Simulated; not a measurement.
# Cis-Ni(H2O)2(tfac)2 (C10H12F6NiO6): the relaxed shape and its frontier levels

What does cis-Ni(H2O)2(tfac)2 (C10H12F6NiO6) look like as a triplet, and where do its frontier electrons sit?

The runs use an electronic-structure code, Gaussian basis; UKS PBE0-D4/def2-TZVP.

Plan: a search for the lowest solution at PBE-D4/def2-SVP; a single point at PBE0-D4/def2-TZVP.

2 further runs of the same task are left out: 2 set aside as unsound or not needed.

## (1) The geometry

The geometry is that of the triplet, from an earlier relaxation (PBE-D4/def2-SVP).

35 atoms, charge 0, spin multiplicity 3.

Atoms are counted from 1 here; the program's logs count them from 0.

Bond lengths: C1–C2 1.511 Å, C1–C3 1.424 Å, C1–O20 1.277 Å, C2–H28 1.106 Å, C2–H29 1.111 Å, C2–H30 1.106 Å, C3–C4 1.401 Å, C3–H31 1.096 Å, C4–C5 1.541 Å, C4–O21 1.275 Å, C5–F11 1.352 Å, C5–F12 1.351 Å, C5–F13 1.351 Å, C6–C7 1.513 Å, C6–C8 1.425 Å, C6–O22 1.273 Å, C7–H32 1.109 Å, C7–H33 1.105 Å and more. Angles: C2–C1–C3 118.6°, C2–C1–O20 116.1°, C3–C1–O20 125.3°, C1–C2–H28 110.1°, C1–C2–H29 107.5°, C1–C2–H30 112.9°, H28–C2–H29 107.6°, H28–C2–H30 110.5°, H29–C2–H30 108.0°, C1–C3–C4 124.4°, C1–C3–H31 118.0°, C4–C3–H31 117.6°, C3–C4–C5 118.8°, C3–C4–O21 128.2°, C5–C4–O21 112.9°, C4–C5–F11 110.1°, C4–C5–F12 113.2°, C4–C5–F13 110.1° and more.

No spin-orbit coupling is included.

Bonds by kind at the end (by distance):

```csv
bond,count,shortest (Å),longest (Å)
C–C,8,1.401,1.541
Ni–O,6,2.001,2.144
C–F,6,1.345,1.360
C–O,4,1.273,1.277
C–H,8,1.096,1.111
H–O,4,0.980,0.985
```

## (2) Searching for the lowest solution, PBE-D4/def2-SVP

start.molden holds the orbitals of an earlier run on this state, given as this run's starting guess.

File in.yaml:

```yaml
crystal:
  periodic: [false, false, false]
  atoms:
    - {symbol: C, position_ang: [-1.788974, 0.752133, 0.461759]}
    - {symbol: C, position_ang: [-3.142798, 0.316622, -0.048155]}
    - {symbol: C, position_ang: [-1.411455, 2.117582, 0.313439]}
    - {symbol: C, position_ang: [-0.170207, 2.641932, 0.695927]}
    - {symbol: C, position_ang: [0.074712, 4.155688, 0.547595]}
    - {symbol: C, position_ang: [0.818645, -2.689057, 0.020126]}
    - {symbol: C, position_ang: [0.726470, -4.182351, 0.244278]}
    - {symbol: C, position_ang: [0.527741, -2.184531, -1.280598]}
    - {symbol: C, position_ang: [0.637964, -0.838397, -1.653532]}
    - {symbol: C, position_ang: [0.161682, -0.433500, -3.062306]}
    - {symbol: F, position_ang: [0.205891, 4.727232, 1.765958]}
    - {symbol: F, position_ang: [-0.923522, 4.794357, -0.101739]}
    - {symbol: F, position_ang: [1.219836, 4.376884, -0.134977]}
    - {symbol: F, position_ang: [-1.015989, 0.238159, -2.954795]}
    - {symbol: F, position_ang: [-0.047938, -1.489382, -3.881508]}
    - {symbol: F, position_ang: [1.045857, 0.385932, -3.659842]}
    - {symbol: Ni, position_ang: [0.948656, 0.031733, 1.040880]}
    - {symbol: O, position_ang: [0.761541, -0.410923, 3.127199]}
    - {symbol: O, position_ang: [3.024189, 0.567829, 0.993963]}
    - {symbol: O, position_ang: [-1.056347, -0.164490, 0.964643]}
    - {symbol: O, position_ang: [0.828903, 2.023133, 1.191329]}
    - {symbol: O, position_ang: [1.154585, -1.969976, 1.015631]}
    - {symbol: O, position_ang: [1.036654, 0.157241, -0.963544]}
    - {symbol: H, position_ang: [0.919914, -1.367566, 2.956937]}
    - {symbol: H, position_ang: [-0.216050, -0.355191, 3.159696]}
    - {symbol: H, position_ang: [2.796872, 1.518599, 1.118170]}
    - {symbol: H, position_ang: [3.130383, 0.501727, 0.022044]}
    - {symbol: H, position_ang: [-3.518526, -0.534817, 0.549903]}
    - {symbol: H, position_ang: [-3.007792, -0.039768, -1.092068]}
    - {symbol: H, position_ang: [-3.883324, 1.138067, -0.060683]}
    - {symbol: H, position_ang: [-2.141410, 2.809231, -0.123651]}
    - {symbol: H, position_ang: [-0.277800, -4.557698, -0.039820]}
    - {symbol: H, position_ang: [0.923990, -4.421849, 1.304677]}
    - {symbol: H, position_ang: [1.461899, -4.715972, -0.392479]}
    - {symbol: H, position_ang: [0.195729, -2.898615, -2.044481]}
basis:
  gaussian: {orbitals: def2-SVP, initial_orbitals: start.molden}
magnetization: {spin_polarized: true, initial_magnetization: 2}
hamiltonian: {xc: pbe, dispersion: d4}
output: {orbitals: {seedname: orbitals}}
```

Run with:

```bash
dft run in.yaml --threads 2 --pin off --events-out ev --progress --plain --max-ram 20480MiB --backend cuda --devices 0, --max-vram 18GiB
```

Output:

```text
Functional definition: PBE
  name "PBE"
  cite "Perdew, Burke & Ernzerhof, Phys. Rev. Lett. 77, 3865 (1996) doi:10.1103/PhysRevLett.77.3865"
  parent pbe
  parameter kappa = 0.804
  parameter beta = 0.06672455060314922
  exchange = pbe_x(kappa = kappa, mu = beta*pi^2/3)
  correlation = pbe_c(beta = beta)
4414 factors; their error is unknown
mean field evaluation 1: about -80114.7340 eV, gradient 3.4e-1 eV
mean field evaluation 2: about -80114.4844 eV, gradient 1.0e-3 eV
mean field evaluation 4: about -80114.4844 eV, gradient 1.3e-5 eV
mean field evaluation 8: about -80109.4931 eV, gradient 3.3e1 eV
mean field evaluation 16: about -80114.7279 eV, gradient 1.6e-1 eV
mean field evaluation 32: about -80112.7434 eV, gradient 6.7e0 eV
mean field -80114.48437580 eV, -2944.1529972628 hartree, gradient 1.3e-5 eV, S^2 2.005219; 4 other end points of the search recorded, 0 dependent functions left out
reference -80114.48444223 eV, -2944.1529997041 hartree; 102, 100 occupied and 297, 299 virtual orbitals, 4414 factors
Total energy: -80115.72445235 eV, -2944.1985692355 hartree
```

Run time: 7.5 s. Hardware: 1 × H100 (card shared with other runs) with 2 threads of AMD EPYC 7R13, shared host; peak host memory 1.2 GiB.

HOMO -4.81 eV, LUMO -2.99 eV (over both spins); ⟨S²⟩ 2.005 (pure: 2.00).

## (3) Single point, PBE0-D4/def2-TZVP

in.yaml: that of step 2 with these lines changed.

```diff
@@ -39,5 +39,6 @@
 basis:
-  gaussian: {orbitals: def2-SVP, initial_orbitals: start.molden}
+  gaussian: {orbitals: def2-TZVP, fitting: {mean_field: def2-universal-jkfit}, initial_orbitals: start.molden}
 magnetization: {spin_polarized: true, initial_magnetization: 2}
-hamiltonian: {xc: pbe, dispersion: d4}
+hamiltonian: {xc: pbe0, dispersion: d4}
+scf: {omitted_lower_state_checks: [starts]}
 output: {orbitals: {seedname: orbitals}}
```

Launched as before.

Output (excerpt; [...] marks lines left out):

```text
Functional definition: PBE0
  name "PBE0"
  cite "Adamo & Barone, J. Chem. Phys. 110, 6158 (1999) doi:10.1063/1.478522"
  cite "Perdew, Burke & Ernzerhof, Phys. Rev. Lett. 77, 3865 (1996) doi:10.1103/PhysRevLett.77.3865"
  parent pbe
[...]
2154 factors; integrals over basis functions are off by at most 1.6e0 eV
[...]
mean field -80165.85916717 eV, -2946.0409860227 hartree, gradient 2.0e-5 eV, S^2 2.004438; 0 other end points of the search recorded, 0 dependent functions left out
reference -80165.85921452 eV, -2946.0409877626 hartree; 102, 100 occupied and 697, 699 virtual orbitals, 2154 factors
Total energy: -80166.94143864 eV, -2946.0807587653 hartree
Checks for a lower state left out: starts
```

Run time: 11 s. Hardware: 1 × H100 (card shared with other runs) with 2 threads of AMD EPYC 7R13, shared host; peak host memory 1.3 GiB.

From the report: HOMO -6.90 eV, LUMO -2.02 eV (over both spins); ⟨S²⟩ 2.004 (pure: 2.00).

Mulliken charges, from this run's orbitals:

C1 0.39; C2 -0.39; C3 -0.40; C4 0.29; C5 0.43; C6 0.37; C7 -0.41; C8 -0.39; C9 0.27; C10 0.45; F11 -0.15; F12 -0.16; F13 -0.16; F14 -0.16; F15 -0.16; F16 -0.15; Ni17 0.56; O18 -0.54; O19 -0.55; O20 -0.44; O21 -0.46; O22 -0.44; O23 -0.44; H24 0.36; H25 0.36; H26 0.37; H27 0.36; H28 0.14; H29 0.16; H30 0.14; H31 0.15; H32 0.15; H33 0.14; H34 0.15; H35 0.15

Mulliken spin populations:

C1 0.00; C2 0.01; C3 0.00; C4 0.00; C5 0.01; C6 0.00; C7 0.01; C8 0.00; C9 0.00; C10 0.01; F11 0.00; F12 0.00; F13 0.00; F14 0.00; F15 0.00; F16 0.00; Ni17 1.71; O18 0.04; O19 0.04; O20 0.05; O21 0.05; O22 0.05; O23 0.05; H24 0.00; H25 0.00; H26 0.00; H27 0.00; H28 0.00; H29 0.00; H30 0.00; H31 0.00; H32 0.00; H33 0.00; H34 0.00; H35 0.00

Largest Mayer bond orders: C6–O22 1.54; C1–O20 1.49; C9–O23 1.46; C4–O21 1.44; C3–C4 1.43; C8–C9 1.41; C1–C3 1.25; C6–C8 1.24; C10–F16 1.16; C5–F13 1.15.

## (4) Results

| quantity | value |
| --- | --- |
| point group | C1 |
| near neighbours of the metal | O 2.14, O 2.14, O 2.02, O 2.00, O 2.01, O 2.01 Å |
| HOMO, LUMO at PBE0-D4/def2-TZVP (over both spins) | -6.90, -2.02 eV |
| ⟨S²⟩ | 2.004 |
| charge on the metal (Mulliken, PBE0-D4/def2-TZVP) | +0.56 e |
| spin on the metal (Mulliken) | 1.71 |

In words: The metal has 6 near neighbours by the distance rule, from 2.00 to 2.14 Å. Of 2 unpaired electrons, 1.71 sit on the metal by Mulliken's count: the rest is spread on the ligands. No usable vibrations, so a minimum isn't proven. Whether this spin is the lowest isn't tested here. The point group is read from a loosely relaxed geometry; soft torsions can leave it below the true symmetry.
